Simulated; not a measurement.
# TiO: C on a O site

What does C on a O site do to the electrons of TiO (P-62m host)? The defect is relaxed in a supercell and its densities are compared with the perfect crystal's.

Program: an electronic-structure code. Level of theory: DFT PBE, scalar-relativistic, plane waves, PAW. These are calculated values, not measurements.

### Step 1. Starting point

The structure is hexagonal, space group P-62m (No. 189). Conventional cell: a = 4.989 Å, b = 4.989 Å, c = 2.873 Å, α = 90.00°, β = 90.00°, γ = 120.00°. Ti (site symmetry -6) has 6 O at 2.10 Å in its first shell of neighbours. Around Ti (site symmetry -62m) lie 3 O at 1.97 Å. O (site symmetry m2m) has 5 Ti at 1.97 to 2.10 Å in its first shell of neighbours.

As a file:

```xyz
54
Lattice="7.4836 4.3207 0.0000 -7.4836 4.3207 0.0000 0.0000 0.0000 8.6199" Properties=species:S:1:pos:R:3 pbc="T T T"
Ti   -2.4945    1.4402    1.4367
Ti   -2.4945    1.4402    4.3100
Ti   -2.4945    1.4402    7.1833
Ti    2.4945    1.4402    1.4367
Ti    2.4945    1.4402    4.3100
Ti    2.4945    1.4402    7.1833
Ti    0.0000    5.7609    1.4367
Ti    0.0000    5.7609    4.3100
Ti    0.0000    5.7609    7.1833
Ti   -4.9891    2.8805    1.4367
Ti   -4.9891    2.8805    4.3100
Ti   -4.9891    2.8805    7.1833
Ti    0.0000    2.8804    1.4367
Ti    0.0000    2.8804    4.3100
Ti    0.0000    2.8804    7.1833
Ti    4.9891    2.8805    1.4367
Ti    4.9891    2.8805    4.3100
Ti    4.9891    2.8805    7.1833
Ti    0.0000    0.0000    0.0000
Ti    0.0000    0.0000    2.8733
Ti    0.0000    0.0000    5.7466
Ti   -2.4945    4.3207    0.0000
Ti   -2.4945    4.3207    2.8733
Ti   -2.4945    4.3207    5.7466
Ti    2.4945    4.3207    0.0000
Ti    2.4945    4.3207    2.8733
Ti    2.4945    4.3207    5.7466
O    -3.4785    2.6164    0.0000
O    -3.4785    2.6164    2.8733
O    -3.4785    2.6164    5.7466
O     1.5106    2.6164    0.0000
O     1.5106    2.6164    2.8733
O     1.5106    2.6164    5.7466
O    -0.9840    6.9371    0.0000
O    -0.9840    6.9371    2.8733
O    -0.9840    6.9371    5.7466
O    -5.5157    4.3207    0.0000
O    -5.5157    4.3207    2.8733
O    -5.5157    4.3207    5.7466
O    -0.5266    4.3207    0.0000
O    -0.5266    4.3207    2.8733
O    -0.5266    4.3207    5.7466
O     4.4624    4.3207    0.0000
O     4.4624    4.3207    2.8733
O     4.4624    4.3207    5.7466
O    -0.9840    1.7043    0.0000
O    -0.9840    1.7043    2.8733
O    -0.9840    1.7043    5.7466
O    -3.4785    6.0249    0.0000
O    -3.4785    6.0249    2.8733
O    -3.4785    6.0249    5.7466
O     1.5106    6.0249    0.0000
O     1.5106    6.0249    2.8733
O     1.5106    6.0249    5.7466
```

The runs take a perfect supercell of 54 atoms; the defect goes to fractional position (0.070, 0.535, 0.000).

### Step 2. The perfect supercell

Input file input.yaml:

```yaml
crystal:
  lattice:
    - [7.483632, 4.320677, 0.0]
    - [-7.483632, 4.320677, 0.0]
    - [0.0, 0.0, 8.61994]
  atoms:
    - { symbol: Ti, position: [0.0, 0.333333, 0.166667] }
    - { symbol: Ti, position: [0.0, 0.333333, 0.5] }
    - { symbol: Ti, position: [0.0, 0.333333, 0.833333] }
    - { symbol: Ti, position: [0.333333, 0.0, 0.166667] }
    - { symbol: Ti, position: [0.333333, 0.0, 0.5] }
    - { symbol: Ti, position: [0.333333, 0.0, 0.833333] }
    - { symbol: Ti, position: [0.666667, 0.666667, 0.166667] }
    - { symbol: Ti, position: [0.666667, 0.666667, 0.5] }
    - { symbol: Ti, position: [0.666667, 0.666667, 0.833333] }
    - { symbol: Ti, position: [0.0, 0.666667, 0.166667] }
    - { symbol: Ti, position: [0.0, 0.666667, 0.5] }
    - { symbol: Ti, position: [0.0, 0.666667, 0.833333] }
    - { symbol: Ti, position: [0.333333, 0.333333, 0.166667] }
    - { symbol: Ti, position: [0.333333, 0.333333, 0.5] }
    - { symbol: Ti, position: [0.333333, 0.333333, 0.833333] }
    - { symbol: Ti, position: [0.666667, 0.0, 0.166667] }
    - { symbol: Ti, position: [0.666667, 0.0, 0.5] }
    - { symbol: Ti, position: [0.666667, 0.0, 0.833333] }
    - { symbol: Ti, position: [0.0, 0.0, 0.0] }
    - { symbol: Ti, position: [0.0, 0.0, 0.333333] }
    - { symbol: Ti, position: [0.0, 0.0, 0.666667] }
    - { symbol: Ti, position: [0.333333, 0.666667, 0.0] }
    - { symbol: Ti, position: [0.333333, 0.666667, 0.333333] }
    - { symbol: Ti, position: [0.333333, 0.666667, 0.666667] }
    - { symbol: Ti, position: [0.666667, 0.333333, 0.0] }
    - { symbol: Ti, position: [0.666667, 0.333333, 0.333333] }
    - { symbol: Ti, position: [0.666667, 0.333333, 0.666667] }
    - { symbol: O, position: [0.070373, 0.535186, 0.0] }
    - { symbol: O, position: [0.070373, 0.535186, 0.333333] }
    - { symbol: O, position: [0.070373, 0.535186, 0.666667] }
    - { symbol: O, position: [0.403706, 0.201853, 0.0] }
    - { symbol: O, position: [0.403706, 0.201853, 0.333333] }
    - { symbol: O, position: [0.403706, 0.201853, 0.666667] }
    - { symbol: O, position: [0.737039, 0.86852, 0.0] }
    - { symbol: O, position: [0.737039, 0.86852, 0.333333] }
    - { symbol: O, position: [0.737039, 0.86852, 0.666667] }
    - { symbol: O, position: [0.13148, 0.86852, 0.0] }
    - { symbol: O, position: [0.13148, 0.86852, 0.333333] }
    - { symbol: O, position: [0.13148, 0.86852, 0.666667] }
    - { symbol: O, position: [0.464814, 0.535186, 0.0] }
    - { symbol: O, position: [0.464814, 0.535186, 0.333333] }
    - { symbol: O, position: [0.464814, 0.535186, 0.666667] }
    - { symbol: O, position: [0.798147, 0.201853, 0.0] }
    - { symbol: O, position: [0.798147, 0.201853, 0.333333] }
    - { symbol: O, position: [0.798147, 0.201853, 0.666667] }
    - { symbol: O, position: [0.13148, 0.262961, 0.0] }
    - { symbol: O, position: [0.13148, 0.262961, 0.333333] }
    - { symbol: O, position: [0.13148, 0.262961, 0.666667] }
    - { symbol: O, position: [0.464814, 0.929627, 0.0] }
    - { symbol: O, position: [0.464814, 0.929627, 0.333333] }
    - { symbol: O, position: [0.464814, 0.929627, 0.666667] }
    - { symbol: O, position: [0.798147, 0.596294, 0.0] }
    - { symbol: O, position: [0.798147, 0.596294, 0.333333] }
    - { symbol: O, position: [0.798147, 0.596294, 0.666667] }
basis:
  ecutwfc: 420
  fft_grid_basis: typed
kpoints:
  mp_grid: { grid: [3, 3, 2] }
hamiltonian:
  xc: pbe
  pseudopotentials: { kind: paw }
scf:
  occupations: { method: gaussian, width: 0.05 }
output:
  forces: true
  stress: false
  eigenvalues: true
  bader: false
  write_density: true
  volumetric_format: npy
```

Command:

```console
dft run input.yaml --threads 8 --pin off --max-ram 16384MiB --backend cpu --events-out ev --progress --plain --runs-dir out
```

What it wrote (excerpt; [...] marks lines left out):

```text
Warning: the atoms were moved onto the symmetric positions of the space group found under crystal.symmetry.tolerance 1.0e-5 (fractional; no operation is sought that the atoms, as they stand in a round, miss by more than twice it, and no atom is moved by as much as it), and the run uses [...]
Warning: RAYON_NUM_THREADS=8 ignored (pool sized by the plan → 8); use --threads N
[...]
Pseudopotentials: kind: paw
Pseudopotential: Ti, paw, valence charge 12, recommended cutoff 420 eV (normal), Ti.paw
Pseudopotential: O, paw, valence charge 6, recommended cutoff 420 eV (normal), O.paw
Functional definition: PBE
[...]
Crystal: 54 atoms, lattice volume = 557.440 Å³
Basis set: ecut = 420 eV, 10907 PW (Γ), exchange–correlation on 120×120×120 points (8 copies of the dense FFT grid, shifted against one another)
[...]
SCF iter   8: F=-82883.236883 eV  HF=-82883.236883 eV  |F-HF|=1.75e-10  |Δ(HF+E_count)|=   4.23e-9  Δρ=9.72e-7  dr2=3.89e-9  ethr=2.06e-11  ⟨swp⟩=3.8  Hψ=4659  notcnv=0
[...]
SCF converged after 8 iterations
Free energy (F): -82883.236883 eV
[...]
E sigma→0 (E₀):  -82883.227965 eV
Entropy (-TS):   -0.017836 eV (-0.330 meV/atom)
Fermi energy:    16.112045 eV
[...]
--- Forces (eV/Å), atoms counted from 1 ---
  atom   1  Ti     0.00000000     0.00000000     0.00000000
  atom   2  Ti     0.00000000     0.00000000     0.00000000
  atom   3  Ti     0.00000000    -0.00000000     0.00000000
  atom   4  Ti     0.00000000     0.00000000     0.00000000
  atom   5  Ti     0.00000000     0.00000000     0.00000000
  atom   6  Ti     0.00000000     0.00000000     0.00000000
  atom   7  Ti    -0.00000000     0.00000000     0.00000000
  atom   8  Ti     0.00000000     0.00000000     0.00000000
[...]
--- Band table (eV; the first three rows and the last of 6) ---
[...]
```

Run time: 18 s. Hardware: 8 threads of Arm Neoverse V2, shared host; peak memory 4.2 GiB.

### Step 3. Relaxing the defect cell

Atoms within 3.2 Å of the site are nudged at random by about 0.03 Å, and the nearest get small starting moments, so that symmetry and spin can break.

Input file input.yaml:

```yaml
crystal:
  lattice:
    - [7.483632, 4.320677, 0.0]
    - [-7.483632, 4.320677, 0.0]
    - [0.0, 0.0, 8.61994]
  atoms:
    - { symbol: Ti, position: [-0.0088753437, 0.3317781128, 0.1633747847], spin: 0.5 }
    - { symbol: Ti, position: [0.0, 0.333333, 0.5] }
    - { symbol: Ti, position: [0.0043049321, 0.3361663517, 0.8321699927], spin: 0.5 }
    - { symbol: Ti, position: [0.333333, 0.0, 0.166667] }
    - { symbol: Ti, position: [0.333333, 0.0, 0.5] }
    - { symbol: Ti, position: [0.333333, 0.0, 0.833333] }
    - { symbol: Ti, position: [0.666667, 0.666667, 0.166667] }
    - { symbol: Ti, position: [0.666667, 0.666667, 0.5] }
    - { symbol: Ti, position: [0.666667, 0.666667, 0.833333] }
    - { symbol: Ti, position: [0.0023418117, 0.6638490971, 0.1649626411], spin: 0.5 }
    - { symbol: Ti, position: [0.0, 0.666667, 0.5] }
    - { symbol: Ti, position: [-0.0037421853, 0.6656412775, 0.8311370982], spin: 0.5 }
    - { symbol: Ti, position: [0.333333, 0.333333, 0.166667] }
    - { symbol: Ti, position: [0.333333, 0.333333, 0.5] }
    - { symbol: Ti, position: [0.333333, 0.333333, 0.833333] }
    - { symbol: Ti, position: [0.666667, 0.0, 0.166667] }
    - { symbol: Ti, position: [0.666667, 0.0, 0.5] }
    - { symbol: Ti, position: [0.666667, 0.0, 0.833333] }
    - { symbol: Ti, position: [0.0, 0.0, 0.0] }
    - { symbol: Ti, position: [0.0, 0.0, 0.333333] }
    - { symbol: Ti, position: [0.0, 0.0, 0.666667] }
    - { symbol: Ti, position: [0.3355001866, 0.6656157157, 0.0010291], spin: 0.5 }
    - { symbol: Ti, position: [0.333333, 0.666667, 0.333333] }
    - { symbol: Ti, position: [0.333333, 0.666667, 0.666667] }
    - { symbol: Ti, position: [0.6631098388, 0.3259538697, 0.0018447356] }
    - { symbol: Ti, position: [0.666667, 0.333333, 0.333333] }
    - { symbol: Ti, position: [0.666667, 0.333333, 0.666667] }
    - { symbol: C, position: [0.0627691019, 0.5344587415, -0.0006434069], spin: 0.5 }
    - { symbol: O, position: [0.0658197376, 0.528410574, 0.3352308223] }
    - { symbol: O, position: [0.0819763693, 0.5396275253, 0.6710944373] }
    - { symbol: O, position: [0.403706, 0.201853, 0.0] }
    - { symbol: O, position: [0.403706, 0.201853, 0.333333] }
    - { symbol: O, position: [0.403706, 0.201853, 0.666667] }
    - { symbol: O, position: [0.737039, 0.86852, 0.0] }
    - { symbol: O, position: [0.737039, 0.86852, 0.333333] }
    - { symbol: O, position: [0.737039, 0.86852, 0.666667] }
    - { symbol: O, position: [0.1258361155, 0.8690062028, 0.0001481731] }
    - { symbol: O, position: [0.13148, 0.86852, 0.333333] }
    - { symbol: O, position: [0.13148, 0.86852, 0.666667] }
    - { symbol: O, position: [0.464814, 0.535186, 0.0] }
    - { symbol: O, position: [0.464814, 0.535186, 0.333333] }
    - { symbol: O, position: [0.464814, 0.535186, 0.666667] }
    - { symbol: O, position: [0.8017012574, 0.2052188934, -0.0017221643] }
    - { symbol: O, position: [0.798147, 0.201853, 0.333333] }
    - { symbol: O, position: [0.798147, 0.201853, 0.666667] }
    - { symbol: O, position: [0.1328709659, 0.266142238, 0.0024859114] }
    - { symbol: O, position: [0.13148, 0.262961, 0.333333] }
    - { symbol: O, position: [0.13148, 0.262961, 0.666667] }
    - { symbol: O, position: [0.464814, 0.929627, 0.0] }
    - { symbol: O, position: [0.464814, 0.929627, 0.333333] }
    - { symbol: O, position: [0.464814, 0.929627, 0.666667] }
    - { symbol: O, position: [0.7922970132, 0.5996464494, 0.0029204003] }
    - { symbol: O, position: [0.798147, 0.596294, 0.333333] }
    - { symbol: O, position: [0.798147, 0.596294, 0.666667] }
magnetization:
  spin_polarized: true
basis:
  ecutwfc: 420
  fft_grid_basis: typed
kpoints:
  mp_grid: { grid: [3, 3, 2] }
hamiltonian:
  xc: pbe
  pseudopotentials: { kind: paw }
scf:
  occupations: { method: gaussian, width: 0.05 }
output:
  forces: true
  stress: false
  eigenvalues: false
  bader: false
  write_density: false
  volumetric_format: npy
  populations: true
relax:
  adjacent_minimum: "off"
  max_steps: 30
  f_tol: 0.05
```

Command:

```console
dft run input.yaml --threads 8 --pin off --max-ram 16384MiB --backend cpu --events-out ev --progress --plain --runs-dir out
```

What it wrote:

```text
settings of this run that can trade accuracy for cost: output.eigenvalues: false. Do not mix this run's numbers with those of runs without the same settings; the input reference describes each key
Warning: RAYON_NUM_THREADS=8 ignored (pool sized by the plan → 8); use --threads N
Engine: dft, aarch64-unknown-linux-gnu
Pseudopotentials: kind: paw
Pseudopotential: Ti, paw, valence charge 12, recommended cutoff 420 eV (normal), Ti.paw
Pseudopotential: C, paw, valence charge 4, recommended cutoff 420 eV (normal), C.paw
Pseudopotential: O, paw, valence charge 6, recommended cutoff 420 eV (normal), O.paw
Functional definition: PBE
  parameter kappa = 0.804
  parameter beta = 0.06672455060314922
  exchange = pbe_x(kappa = kappa, mu = beta*pi^2/3)
  correlation = pbe_c(beta = beta)
Crystal: 54 atoms, lattice volume = 557.440 Å³
Basis set: ecut = 420 eV, 10907 PW (Γ), exchange–correlation on 120×120×120 points (8 copies of the dense FFT grid, shifted against one another)
Bands: 298, of which v1, the nominal top of the filled ones, is band 242 counted from 1 (241 counted from 0)
Symmetry: 1 space group operations
Space group: P1 (ITA 1), of the structure as read, at distance tolerance 8.2e-5 Å
Magnetic group: BNS 1.1 (UNI 1), of the structure as read, at distance tolerance 8.2e-5 Å
k-points: 10 of 18 (time reversal used)
Non-local potential: Ti, projectors of the file, l = 0: 3, l = 1: 2, l = 2: 3, l = 3: 1
Non-local potential: C, projectors of the file, l = 0: 2, l = 1: 2, l = 2: 1
Non-local potential: O, projectors of the file, l = 0: 2, l = 1: 2, l = 2: 1
PAW form: soft (Blöchl's): semilocal exchange-correlation on the pseudo side does not see the compensation charge
PAW one-centre angular grid: Ti, 590 points (default); XC on 64 Gauss nodes
PAW one-centre angular grid: C, 110 points (default); XC on 64 Gauss nodes
PAW one-centre angular grid: O, 110 points (default); XC on 64 Gauss nodes
Initial density: superposition of atomic densities (chi_scale 0.1, normalization cell, long waves kept (reshape's long-wave potential 0.29 eV rms))
Starting moments: Σ|m| = 3 μB on 6 of 54 sites
Initial wavefunctions: pseudopotential atomic-orbital guess
Functional: x = pbe(κ = 0.804, μ = 0.2195149727645171), c = pbe(β = 0.06672455060314922)
SCF iter   1: F=—  HF=-82565.978765 eV  |F-HF|=—  |Δ(HF+E_count)|=         —  Δρ=5.83e-2 (↑5.45e-2 ↓5.83e-2)  dr2=1.27e2  dr2_m=3.03e-1  M=0.480 μB ∫|m|=1.721 μB  β_m=0.30  ethr=3.10e-3  ⟨swp⟩=5.5  Hψ=22407  notcnv=0
Mixer restart at iter 1: flushing history
preconditioner: auto → Kerker (q_TF=auto, 2.665 Å⁻¹)  [metal: Δε(μ)=0.012 eV  Ē_g=9.111 eV  σ=0.050 eV  W_gap=0.13  n_scr=198 (ndim 8)  ℏωp=25.7 eV  f_vac=0.000  D(μ)=12.62/eV (n_scr^D=70)]
spin=Collinear: Kerker preconditioning applied to the charge; magnetization (m = ρ↑ − ρ↓) channel mixes plain (no charge-response kernel on spin).
SCF iter   2: F=—  HF=-82562.497143 eV  |F-HF|=—  |Δ(HF+E_count)|=    3.48e0  Δρ=2.86e-2 (↑2.34e-2 ↓2.86e-2)  dr2=3.28e1  dr2_m=1.65e-1  M=0.524 μB ∫|m|=1.471 μB  β_m=0.33  ethr=3.10e-3  ⟨swp⟩=3.0  Hψ=11452  notcnv=0  defer=973
SCF iter   3: F=—  HF=-82565.688646 eV  |F-HF|=—  |Δ(HF+E_count)|=    3.19e0  Δρ=1.97e-2 (↑1.55e-2 ↓1.97e-2)  dr2=2.53e1  dr2_m=9.74e-2  M=0.432 μB ∫|m|=1.284 μB  β_m=0.63  ethr=3.10e-3  ⟨swp⟩=2.4  Hψ=9193  notcnv=0  defer=969
SCF iter   4: F=—  HF=-82565.245383 eV  |F-HF|=—  |Δ(HF+E_count)|=   4.43e-1  Δρ=1.33e-2 (↑1.33e-2 ↓1.32e-2)  dr2=6.87e0  dr2_m=1.40e-2  M=0.196 μB ∫|m|=0.713 μB  β_m=0.58  ethr=3.10e-3  ⟨swp⟩=3.4  Hψ=9016  notcnv=0  defer=969
SCF iter   5: F=—  HF=-82563.390240 eV  |F-HF|=—  |Δ(HF+E_count)|=    1.86e0  Δρ=7.76e-3 (↑7.76e-3 ↓7.19e-3)  dr2=1.45e0  dr2_m=3.42e-3  M=0.057 μB ∫|m|=0.370 μB  β_m=0.75  ethr=1.42e-3  ⟨swp⟩=3.4  Hψ=8830  notcnv=0  defer=949
SCF iter   6: F=—  HF=-82565.123849 eV  |F-HF|=—  |Δ(HF+E_count)|=    1.73e0  Δρ=6.79e-3 (↑6.72e-3 ↓6.79e-3)  dr2=2.05e0  dr2_m=1.94e-3  M=0.049 μB ∫|m|=0.273 μB  β_m=0.60  ethr=2.99e-4  ⟨swp⟩=3.2  Hψ=11794  notcnv=0  defer=945
[... 128 lines left out ...]
    - { symbol: Ti, position: [0.6677623670091885, 0.3338536169959626, 0.6664417662329666] }
    - { symbol: C, position: [0.06664046629194026, 0.5333463354279155, 1.6039757180539332e-6] }
    - { symbol: O, position: [0.06853706725709113, 0.5343426097447672, 0.33372829784998537] }
    - { symbol: O, position: [0.06864917994238731, 0.5343365545339286, 0.6660934036389565] }
    - { symbol: O, position: [0.4101138653689816, 0.20505957689397752, 3.199902799236919e-5] }
    - { symbol: O, position: [0.4054954318843983, 0.2027640734698978, 0.33348996324411434] }
    - { symbol: O, position: [0.4053621313913466, 0.20279760095026156, 0.6666463590244693] }
    - { symbol: O, position: [0.7343639219548586, 0.8673959689053146, 0.00021219306921784522] }
    - { symbol: O, position: [0.7371417778762924, 0.8686896236263474, 0.33359099605191556] }
    - { symbol: O, position: [0.7371175074062709, 0.8685611216809291, 0.6665910573645857] }
    - { symbol: O, position: [0.13156722407847987, 0.8742456072056543, 8.977474062224975e-5] }
    - { symbol: O, position: [0.13236057328355516, 0.8700156399785337, 0.3332241603447075] }
    - { symbol: O, position: [0.13228473535925872, 0.8701259294980432, 0.6668439923022015] }
    - { symbol: O, position: [0.46328047807026895, 0.533551990863261, 1.9448397870447953e-5] }
    - { symbol: O, position: [0.46370743800900727, 0.5354434028847239, 0.3336426458360467] }
    - { symbol: O, position: [0.4637196634117702, 0.5352370912388124, 0.6666916205153472] }
    - { symbol: O, position: [0.7950340607389329, 0.19479708383839622, 0.00023750623609484857] }
    - { symbol: O, position: [0.7973173836563295, 0.20119190189953506, 0.3327192234592171] }
    - { symbol: O, position: [0.7972650404697106, 0.20112382053698402, 0.6673056723908479] }
    - { symbol: O, position: [0.13168082493206923, 0.2576366599277014, 0.00011227197405613954] }
    - { symbol: O, position: [0.1324456006126623, 0.2624389954626184, 0.3330375852563192] }
    - { symbol: O, position: [0.1322119268364514, 0.2622953690722971, 0.6668468469393507] }
    - { symbol: O, position: [0.46316536321107854, 0.929804740666555, 9.227637960586807e-5] }
    - { symbol: O, position: [0.46355519318740773, 0.9284786511664433, 0.3336529941721088] }
    - { symbol: O, position: [0.4635506609800931, 0.9285709783803545, 0.6666955651393922] }
    - { symbol: O, position: [0.7950699291910951, 0.6004258116111415, 7.695109746326217e-6] }
    - { symbol: O, position: [0.7973328058486843, 0.596484878760193, 0.3326713787724736] }
    - { symbol: O, position: [0.7973408751096727, 0.5961458879175852, 0.6674008105688592] }
--- Löwdin populations: 54 sites ---
  site symbol       q [e]    m [muB]
     0     Ti     11.2073    -0.0000
     1     Ti     11.1953     0.0000
     2     Ti     11.2079    -0.0000
     3     Ti     11.1917     0.0000
     4     Ti     11.1975    -0.0000
     5     Ti     11.1916    -0.0000
     6     Ti     11.1983     0.0000
     7     Ti     11.2012    -0.0000
     8     Ti     11.1983    -0.0000
     9     Ti     11.2075     0.0000
    10     Ti     11.1950     0.0000
    11     Ti     11.2077    -0.0000
    12     Ti     11.1917     0.0000
    13     Ti     11.1979     0.0000
    14     Ti     11.1917    -0.0000
    15     Ti     11.1983    -0.0000
    16     Ti     11.2014     0.0000
    17     Ti     11.1984     0.0000
    18     Ti     11.3786     0.0000
    19     Ti     11.3645     0.0000
    20     Ti     11.3645    -0.0000
    21     Ti     11.3886    -0.0000
    22     Ti     11.3569    -0.0000
    23     Ti     11.3569     0.0000
    24     Ti     11.3583     0.0000
    25     Ti     11.3623    -0.0000
    26     Ti     11.3622    -0.0000
    27      C      4.8159     0.0000
    28      O      6.6415     0.0000
    29      O      6.6415     0.0000
    30      O      6.6430    -0.0000
    31      O      6.6409    -0.0000
    32      O      6.6406     0.0000
    33      O      6.6385    -0.0000
    34      O      6.6416    -0.0000
    35      O      6.6415     0.0000
    36      O      6.6212    -0.0000
    37      O      6.6479    -0.0000
    38      O      6.6477     0.0000
    39      O      6.6412     0.0000
    40      O      6.6404    -0.0000
    41      O      6.6406     0.0000
    42      O      6.6257     0.0000
    43      O      6.6480     0.0000
    44      O      6.6479    -0.0000
    45      O      6.6210     0.0000
    46      O      6.6478    -0.0000
    47      O      6.6478     0.0000
    48      O      6.6410     0.0000
    49      O      6.6404    -0.0000
    50      O      6.6408    -0.0000
    51      O      6.6257    -0.0000
    52      O      6.6483    -0.0000
    53      O      6.6481     0.0000
  spilling = 0.005500 (of n_electrons = 484.000000)
settings of this run that can trade accuracy for cost: output.eigenvalues: false. Do not mix this run's numbers with those of runs without the same settings; the input reference describes each key
```

Run time: 6.8 min. Hardware: 8 threads of Arm Neoverse V2, shared host; peak memory 6.9 GiB.

| step | energy from step 1 (eV) | largest force component (eV/Å) |
| --- | --- | --- |
| 1 | 0.000 | 1.641 |
| 2 | -0.376 | 0.575 |
| 3 | -0.465 | 0.037 |
| 4 | -0.465 | 0.038 |

(Part 1 of 3 ends here.)
